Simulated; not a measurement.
**HfWC2 (R-3m): check of PAW against all-electron LAPW from a Python script**

How well does PAW follow the all-electron answer for HfWC2 (R-3m)? A script is to give a check of PAW against all-electron LAPW; the system is HfWC2 (R-3m).

Program: the Python package of the program. The levels of theory stand in the script. These are calculated values, not measurements.

**1. The structure**

Symmetry: R-3m, No. 166, trigonal system. The conventional cell has a = 3.176 Å, b = 3.176 Å, c = 15.639 Å, α = 90.00°, β = 90.00°, γ = 120.00°. Hf (site symmetry -3m) is surrounded by 6 C at 2.29 Å. W (site symmetry -3m) has 6 C at 2.21 Å in its first shell of neighbours. Around C (site symmetry 3m) lie 3 W at 2.21 Å and 3 Hf at 2.29 Å.

The script holds or builds the structure itself.

**2. Script**

paw_lapw_hfwc2.py

```python
import dft as az
import numpy as np


def count_gap(report):
    # lowest empty less highest filled band, counting bands; zero where they overlap
    return max(report.get('gap_by_band_count_ev') or 0.0, 0.0)

lattice = az.Lattice.of(
    [1.58808, 0.91688, 5.21307],
    [-1.58808, 0.91688, 5.21307],
    [0.0, -1.83376, 5.21307],
)
sites = [
    ('Hf', [0.0, 0.0, 0.0]),
    ('W', [0.5, 0.5, 0.5]),
    ('C', [0.24575, 0.24575, 0.24575]),
    ('C', [0.75425, 0.75425, 0.75425]),
]
structure = az.Crystal(lattice=lattice)
for symbol, position in sites:
    structure = structure.atom(symbol, position)

job = (
    structure.calculation()
    .functional('LDA')
    .kpoints(8, 8, 8)
    .occupations('Fermi-Dirac', width=0.05)
    .scf(tolerance=1e-10)
    .stress()
    .forces()
    .band_table()
)
variants = {
    'PAW': job.pseudopotentials('paw'),
    'LAPW': job.pseudopotentials('all_electron', lapw=True),
}
rows = []
for label, variant in variants.items():
    report = variant.run().report
    levels = np.array(report['eigenvalues_ev'][0]) - report['fermi_energy_ev']
    print(label, 'levels at the first k-point near E_F:', np.round(levels[np.abs(levels) < 5], 3))
    rows.append((label, report['n_electrons'], np.trace(report['stress_gpa']) / 3, float(np.abs(report['forces_ev_ang']).max()), count_gap(report)))
for row in rows:
    print('; '.join(f'{name} = {round(v, 4) if isinstance(v, float) else v}' for name, v in zip(['treatment', 'electrons in bands', 'P GPa', 'max force component eV/A', 'gap by band count eV'], row)))
```

**3. The run**

The run is started by

```bash
python paw_lapw_hfwc2.py
```

The program printed:

```text
DeckWarning: basis.ecutwfc = 420 eV, auto-derived from the records' recommended cutoffs: set by Hf (normal level)
PAW levels at the first k-point near E_F: [-1.359 -1.359 -1.151 -0.214 -0.2   -0.2    0.951  0.951  3.361]
LAPW levels at the first k-point near E_F: [-1.36  -1.36  -1.154 -0.212 -0.198 -0.198  0.949  0.949  3.363  3.363
  3.817]
treatment = PAW; electrons in bands = 48.0; P GPa = -14.2268; max force component eV/A = 0.0958; gap by band count eV = 0.0
treatment = LAPW; electrons in bands = 100.0; P GPa = -14.1584; max force component eV/A = 0.1036; gap by band count eV = 0.0
```

(Warnings from the package without file and line.)

Run time: 3.5 min. Hardware: 1 thread of AMD EPYC 7R43 (Zen 3), shared host; peak memory 1 GiB.

**4. The runs side by side**

From the records of these 2 runs:

```tsv
run	potentials	energy (eV/atom)	pressure (GPa)	SCF cycles	CPU time (s)
1	paw	-6523.6760	-14.23	10	11
2	all_electron	-212753.3163	-14.16	16	200
```

Energies are free energies F = E - TS of the smeared occupations. Totals hang on method, basis and potentials, so only like runs compare.

**5. Summary of results**

```
              quantity     value
         runs compared         2
difference in pressure  0.07 GPa
```

PAW gives -14.227 GPa and LAPW -14.158 GPa, 0.07 GPa apart. They took 11.4 and 196.2 s of processor time. The computed bands are complete only to about 2.0 eV above the Fermi level. For a metal this k-point mesh is coarse: on a finer one energies can move by several to tens of meV an atom and pressures by half a GPa or more, differences at one mesh by less. At these settings the cell as given stands under about -14 GPa, so it isn't at this functional's equilibrium volume. The structure comes from a database of computed cells and needn't be a stable or known phase. Pressure is positive in compression; the treatments may keep other shells as core, so totals and counts of electrons can differ. Spin-orbit coupling is left out, though heavy elements are present.
